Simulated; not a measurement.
**MnO (Fm-3m): from the listed cell to zero pressure**

Where does the pressure of MnO (Fm-3m) vanish?

Computed with an electronic-structure code (DFT PBE+U (U_eff = 3.9 eV on Mn 3d), scalar-relativistic, plane waves, PAW, unless a step's input says otherwise).

## 1. Starting point

It takes space group Fm-3m (No. 225, cubic). The conventional cell has a = 4.446 Å, b = 4.446 Å, c = 4.446 Å, α = 90.00°, β = 90.00°, γ = 90.00°. Around Mn (site symmetry m-3m) lie 6 O at 2.22 Å. O (site symmetry m-3m) is surrounded by 6 Mn at 2.22 Å.

As a file:

```
Mn O
1.0
     0.00000    2.22300    2.22300
     2.22300    0.00000    2.22300
     2.22300    2.22300    0.00000
Mn O
1 1
Cartesian
  0.0000 0.0000 0.0000
  2.2230 2.2230 2.2230
```

Starting moments: Mn 5.00 μB.

## 2. First run, at the start cell

input.yaml reads:

```yaml
crystal:
  lattice:
    - [0.0, 2.223, 2.223]
    - [2.223, 0.0, 2.223]
    - [2.223, 2.223, 0.0]
  atoms:
    - { symbol: Mn, position: [0.0, 0.0, 0.0], spin: 5.0 }
    - { symbol: O, position: [0.5, 0.5, 0.5] }
basis:
  ecutwfc: 420
  ecutrho_ratio: 4
kpoints:
  mp_grid: { grid: [5, 5, 5] }
hamiltonian:
  xc: pbe
  hubbard: { sites: [{ species: Mn, l: d, u_eff: 3.9 }] }
scf:
  occupations: { method: gaussian, width: 0.05 }
output:
  forces: true
  stress: true
  eigenvalues: true
  populations: true
  hubbard: { sites: [{ species: Mn, l: d }] }
magnetization:
  spin_polarized: true
```

Launch:

```
$ dft run input.yaml --threads 4 --pin off --max-ram 10240MiB --backend cpu --events-out ev --progress --plain --runs-dir out
```

Standard output, shortened:

```text
Warning: RAYON_NUM_THREADS=4 ignored (pool sized by the plan → 4); use --threads N
Mn: projections on atomic orbitals take those of the free atom [Ne] 3s2 3p6 3d5 4s2, of charge +0.00 (hamiltonian.pseudopotentials.projection_atoms); the dataset's partial waves leave at most 9.0e-7 of an orbital's norm unspanned inside its sphere
O: projections on atomic orbitals take those of the free atom [He] 2s2 2p4, of charge +0.00 (hamiltonian.pseudopotentials.projection_atoms); the dataset's partial waves leave at most 1.9e-8 of an orbital's norm unspanned inside its sphere
[...]
Pseudopotentials: kind: paw
Pseudopotential: Mn, paw, valence charge 15, recommended cutoff 420 eV (normal), Mn.paw
Pseudopotential: O, paw, valence charge 6, recommended cutoff 420 eV (normal), O.paw
Functional definition: PBE
[...]
Crystal: 2 atoms, lattice volume = 21.971 Å³
Basis set: ecut = 420 eV, 411 PW (Γ), exchange–correlation on 48×48×48 points (8 copies of the dense FFT grid, shifted against one another)
Bands: 17, of which v1, the nominal top of the filled ones, is band 11 counted from 1 (10 counted from 0)
Symmetry: 48 space group operations
Space group: Fm-3m (ITA 225), of the structure as read, at distance tolerance 2.8e-5 Å
Magnetic group: BNS 225.116 (UNI 1618), of the structure as read, at distance tolerance 2.8e-5 Å
k-points: 10 of 125
[...]
Starting moments: Σ|m| = 5 μB on 1 of 2 sites
[...]
Spin contamination: 0.0046 ħ² per cell (⟨S²⟩ above its minimum at these occupations)
Per-site moments (μB) at R_I (Å): [(4.276998839757768, 0.9169875), (0.18306217038111794, 0.9169875)]
Free energy (F): -4465.527754 eV
[...]
E sigma→0 (E₀):  -4465.527754 eV
Entropy (-TS):   -0.000000 eV (-0.000 meV/atom)
Fermi energy:    12.769187 eV
[...]
--- Forces (eV/Å), atoms counted from 1 ---
  atom   1  Mn    -0.00000000     0.00000000    -0.00000000
  atom   2  O      0.00000000    -0.00000000    -0.00000000
[...]
--- Stress (GPa, compression-positive) ---
        9.298532      -0.000000      -0.000000
       -0.000000       9.298532      -0.000000
       -0.000000       0.000000       9.298532
  P = ⅓ Tr σ = 9.2985 GPa (92.985 kbar)
--- Band table (eV; the first three rows and the last of 20) ---
  k-point 0 ↑: bands = ["-68.4620", "-37.1978", "-37.1978", "-37.1978", "-6.5387", "8.0331", "8.0331", "8.0331", "8.5692", "8.5692", "10.0283", "10.0283", "10.0283", "12.9151", "27.2738", "29.5704", "29.5704"]
[...]
Occupation matrices written to <dir>
--- Löwdin populations: 2 sites ---
  site symbol       q [e]    m [muB]
     0     Mn     13.7521     4.7489
     1      O      7.1224     0.2292
  spilling = 0.005975 (of n_electrons = 21.000000)
--- Occupation matrices: 1 shell (run DFT+U table (all-electron-ortho-atomic); ε = 2.57e-3) ---
  Mn0 d_3D: site group Oh (m-3m)
  Mn0 d_3D up     Tr n = 4.9858  λ = 0.995 0.995 0.999 0.999 0.999  [2× z2 0.50 (Eg 1.00) Eg(1.00) | 3× xz 0.33 (T2g 1.00) T2g(1.00)]
  Mn0 d_3D dn     Tr n = 0.2688  λ = 0.030 0.030 0.030 0.089 0.089  [3× xz 0.33 (T2g 1.00) T2g(1.00) | 2× z2 0.50 (Eg 1.00) Eg(1.00)]
  Tr n, λ and their labels are of the run-group-symmetrised matrices; stabiliser: 48 of 96 elements of G0×{1,Θ} (closed), max defect 2.6e-15 at τ = 5.4e-4
```

It took 2 s on 4 threads of Intel Xeon at 2.50GHz (Skylake/Cascade Lake), shared host; peak memory 0.33 GiB.

In short: volume 10.985 Å³/atom, pressure 9.30 GPa, gap on the mesh 0.31 eV, moments in the atoms' spheres Mn 4.28; O 0.18 μB.

## 3. The same volume, run 2

Edit input.yaml of step 2 so:

```diff
@@ -12,3 +12,3 @@
 kpoints:
-  mp_grid: { grid: [5, 5, 5] }
+  mp_grid: { grid: [12, 12, 12] }
 hamiltonian:
@@ -18,2 +18,3 @@
   occupations: { method: gaussian, width: 0.05 }
+  lower_state_search: "off"
 output:
@@ -26 +27,7 @@
   spin_polarized: true
+checkpoint:
+  read: start.run
+  write: ck
+  compress: false
+  write_wavefunctions: false
+  write_every: 100000
```

start.run holds the state that an earlier run reached from these same starting moments.

Launch:

```
$ dft run input.yaml --threads 4 --pin off --max-ram 10240MiB --backend cpu --events-out ev --progress --plain --runs-dir out
```

Standard output:

```text
Warning: RAYON_NUM_THREADS=4 ignored (pool sized by the plan → 4); use --threads N
Mn: projections on atomic orbitals take those of the free atom [Ne] 3s2 3p6 3d5 4s2, of charge +0.00 (hamiltonian.pseudopotentials.projection_atoms); the dataset's partial waves leave at most 9.0e-7 of an orbital's norm unspanned inside its sphere
O: projections on atomic orbitals take those of the free atom [He] 2s2 2p4, of charge +0.00 (hamiltonian.pseudopotentials.projection_atoms); the dataset's partial waves leave at most 1.9e-8 of an orbital's norm unspanned inside its sphere
Engine: dft, x86_64-unknown-linux-gnu
Pseudopotentials: kind: paw
Pseudopotential: Mn, paw, valence charge 15, recommended cutoff 420 eV (normal), Mn.paw
Pseudopotential: O, paw, valence charge 6, recommended cutoff 420 eV (normal), O.paw
Functional definition: PBE
  parameter kappa = 0.804
  parameter beta = 0.06672455060314922
  exchange = pbe_x(kappa = kappa, mu = beta*pi^2/3)
  correlation = pbe_c(beta = beta)
Crystal: 2 atoms, lattice volume = 21.971 Å³
Basis set: ecut = 420 eV, 411 PW (Γ), exchange–correlation on 48×48×48 points (8 copies of the dense FFT grid, shifted against one another)
Bands: 17, of which v1, the nominal top of the filled ones, is band 11 counted from 1 (10 counted from 0)
Symmetry: 48 space group operations
Space group: Fm-3m (ITA 225), of the structure as read, at distance tolerance 2.8e-5 Å
Magnetic group: BNS 225.116 (UNI 1618), of the structure as read, at distance tolerance 2.8e-5 Å
k-points: 72 of 1728
Non-local potential: Mn, projectors of the file, l = 0: 3, l = 1: 2, l = 2: 3, l = 3: 1
Non-local potential: O, projectors of the file, l = 0: 2, l = 1: 2, l = 2: 1
PAW form: soft (Blöchl's): semilocal exchange-correlation on the pseudo side does not see the compensation charge
PAW one-centre angular grid: Mn, 590 points (default); XC on 64 Gauss nodes
PAW one-centre angular grid: O, 110 points (default); XC on 64 Gauss nodes
Initial density: read from a saved state, or passed on in memory by an earlier SCF of this step, an earlier step, the calling program or the single point that the run made first
Stability of the state it starts from, as read at its close in the collinear treatment: not read negative (Ritz values of 1 − χ₀K, real part plus size of imaginary part, from 0.91 to 1.0, by its mixing steps under the symmetry group of the SCF that read it); its run was given moments
Starting moments: Σ|m| = 5 μB on 1 of 2 sites; this step starts from the density that it was given
Initial wavefunctions: pseudopotential atomic-orbital guess
Functional: x = pbe(κ = 0.804, μ = 0.2195149727645171), c = pbe(β = 0.06672455060314922)
iter 1 solved again at ethr=1.02e-7 eV; its pass at ethr=3.10e-3 eV (dr2=2.15e-5 eV) is discarded
SCF iter   1: F=—  HF=-4465.531509 eV  |F-HF|=—  |Δ(HF+E_count)|=         —  Δρ=2.51e-4 (↑2.51e-4 ↓9.71e-5)  dr2=2.45e-5  dr2_m=1.67e-6  M=5.000 μB ∫|m|=5.000 μB  β_m=0.30  ethr=1.02e-7  ⟨swp⟩=2.1  Hψ=15467  notcnv=0
preconditioner: auto → none  [insulator: Δε(μ)=0.123 eV  Ē_g=14.477 eV  σ=0.050 eV  W_gap=0.87  n_scr=8 (ndim 8)  ℏωp=28.6 eV  f_vac=0.000  D(μ)=0.01/eV (n_scr^D=0)  ε∞_Penn≈4.9]
SCF iter   2: F=—  HF=-4465.531504 eV  |F-HF|=—  |Δ(HF+E_count)|=   5.03e-6  Δρ=1.08e-4 (↑1.08e-4 ↓7.78e-5)  dr2=1.88e-6  dr2_m=1.05e-6  M=5.000 μB ∫|m|=5.000 μB  β_m=0.33  ethr=1.02e-7  ⟨swp⟩=2.1  Hψ=3184  notcnv=0
SCF iter   3: F=—  HF=-4465.531504 eV  |F-HF|=—  |Δ(HF+E_count)|=   4.49e-7  Δρ=6.48e-5 (↑6.48e-5 ↓5.34e-5)  dr2=5.01e-7  dr2_m=5.19e-7  M=5.000 μB ∫|m|=5.000 μB  β_m=0.53  ethr=8.96e-9  ⟨swp⟩=1.7  Hψ=2931  notcnv=0
iter 4 did not close the SCF: its close was put off for a magnetic moment that had not settled (scf_convergence_deferred on its scf_iter line)
SCF iter   4: F=-4465.531505 eV  HF=-4465.531505 eV  |F-HF|=2.49e-8  |Δ(HF+E_count)|=   6.98e-7  Δρ=2.71e-5 (↑2.34e-5 ↓2.71e-5)  dr2=8.69e-8  dr2_m=9.90e-8  M=5.000 μB ∫|m|=5.000 μB  β_m=0.56  ethr=4.76e-10  ⟨swp⟩=2.8  Hψ=7709  notcnv=0
SCF iter   5: F=-4465.531505 eV  HF=-4465.531505 eV  |F-HF|=3.76e-9  |Δ(HF+E_count)|=   8.04e-8  Δρ=7.58e-6 (↑7.58e-6 ↓5.75e-6)  dr2=1.83e-9  dr2_m=8.17e-9  M=5.000 μB ∫|m|=5.000 μB  ethr=4.14e-10  ⟨swp⟩=2.0  Hψ=7522  notcnv=0
SCF 1 converged in 5 iterations: F = -4465.531505 eV  dr2 = 1.83e-9
SCF converged after 5 iterations
Magnetization: 5.0000 μB (13.0000 up, 8.0000 down)
Absolute magnetization: 5.0000 μB (∫|ρ↑−ρ↓|)
Spin contamination: 0.0049 ħ² per cell (⟨S²⟩ above its minimum at these occupations)
Per-site moments (μB) at R_I (Å): [(4.276885977972346, 0.9169875), (0.1817831442620715, 0.9169875)]
Free energy (F): -4465.531505 eV
Harris-Foulkes:  -4465.531505 eV  (|F-HF|=3.76e-9)
Internal energy: -4465.531494 eV  (E = F + TS)
E sigma→0 (E₀):  -4465.531500 eV
Entropy (-TS):   -0.000011 eV (-0.005 meV/atom)
Fermi energy:    12.869549 eV
--- Per-component energies (eV) ---
  E_band       = -256.407959
  E_kinetic    = 473.884529
  E_local      = -2231.853259  (includes V_loc(G=0)·N_el)
  E_nonlocal   = 303.714635
  E_hartree    = 894.750729
  E_xc         = -184.679651
  E_vxc        = -235.921441  (∫ρ·V_xc dr)
  E_hubbard    = 0.516069  (on-site DFT+U / exact-exchange correction)
  E_vhub       = -9.213387  (the Hubbard potential's part of the band-sum identity)
  E_paw        = -1466.374442  (= ΣΔE_a)
  E_vpaw       = -346.521755  (= ΣTr[D̂ρ^β])
  E_aug_tail   = 0.002416  (compensation charges beyond the density's cutoff)
  E_ewald      = -2255.492519
  E_smearing   = -0.000011  (= −TS)
  E_closure    = -0.000000  (closes the sum)
  Σ components = -4465.531505   (vs F -4465.531505, Δ=0.00e0)
--- Forces (eV/Å), atoms counted from 1 ---
  atom   1  Mn    -0.00000000     0.00000000     0.00000000
  atom   2  O      0.00000000    -0.00000000     0.00000000
  max |Σ_I F_I| component: 2.34e-29 eV/Å
--- Stress (GPa, compression-positive) ---
        9.305880      -0.000000       0.000000
       -0.000000       9.305880       0.000000
        0.000000      -0.000000       9.305880
  P = ⅓ Tr σ = 9.3059 GPa (93.059 kbar)
--- Band table (eV; the first three rows and the last of 144) ---
  k-point 0 ↑: bands = ["-68.4643", "-37.1999", "-37.1999", "-37.1999", "-6.5430", "8.0313", "8.0313", "8.0313", "8.5682", "8.5682", "10.0238", "10.0238", "10.0238", "12.9118", "27.2701", "29.5683", "29.5683"]
  k-point 1 ↑: bands = ["-68.4639", "-37.2042", "-37.2005", "-37.2005", "-6.4812", "7.8566", "7.9993", "7.9993", "8.3273", "8.3273", "9.7021", "10.3820", "10.3820", "13.4604", "26.4447", "29.3315", "29.3315"]
  k-point 2 ↑: bands = ["-68.4628", "-37.2159", "-37.2020", "-37.2020", "-6.3079", "7.2321", "7.5761", "7.5761", "8.3229", "8.3229", "9.3978", "11.0487", "11.0487", "14.5450", "24.8467", "28.4754", "28.4754"]
  k-point 71 ↓: bands = ["-63.4084", "-32.2954", "-32.2954", "-32.2753", "-5.0331", "8.0270", "8.0270", "8.5694", "16.4116", "16.4116", "17.1199", "17.6817", "17.7818", "22.4429", "23.2446", "23.2446", "25.9610"]
Occupation matrices written to <dir>
--- Löwdin populations: 2 sites ---
  site symbol       q [e]    m [muB]
     0     Mn     13.7524     4.7495
     1      O      7.1217     0.2282
  spilling = 0.005991 (of n_electrons = 21.000000)
--- Occupation matrices: 1 shell (run DFT+U table (all-electron-ortho-atomic); ε = 1.43e-3) ---
  Mn0 d_3D: site group Oh (m-3m)
  Mn0 d_3D up     Tr n = 4.9854  λ = 0.994 0.994 0.999 0.999 0.999  [2× z2 0.50 (Eg 1.00) Eg(1.00) | 3× xz 0.33 (T2g 1.00) T2g(1.00)]
  Mn0 d_3D dn     Tr n = 0.2688  λ = 0.030 0.030 0.030 0.089 0.089  [3× xz 0.33 (T2g 1.00) T2g(1.00) | 2× z2 0.50 (Eg 1.00) Eg(1.00)]
  Tr n, λ and their labels are of the run-group-symmetrised matrices; stabiliser: 48 of 96 elements of G0×{1,Θ} (closed), max defect 2.4e-15 at τ = 3.0e-4
```

It took 3.6 s on 4 threads of Intel Xeon at 2.50GHz (Skylake/Cascade Lake), shared host; peak memory 0.37 GiB.

Result: volume 10.985 Å³/atom, pressure 9.31 GPa, gap on the mesh 0.12 eV, moments in the atoms' spheres Mn 4.28; O 0.18 μB.

(Continued in part 2 of 2.)
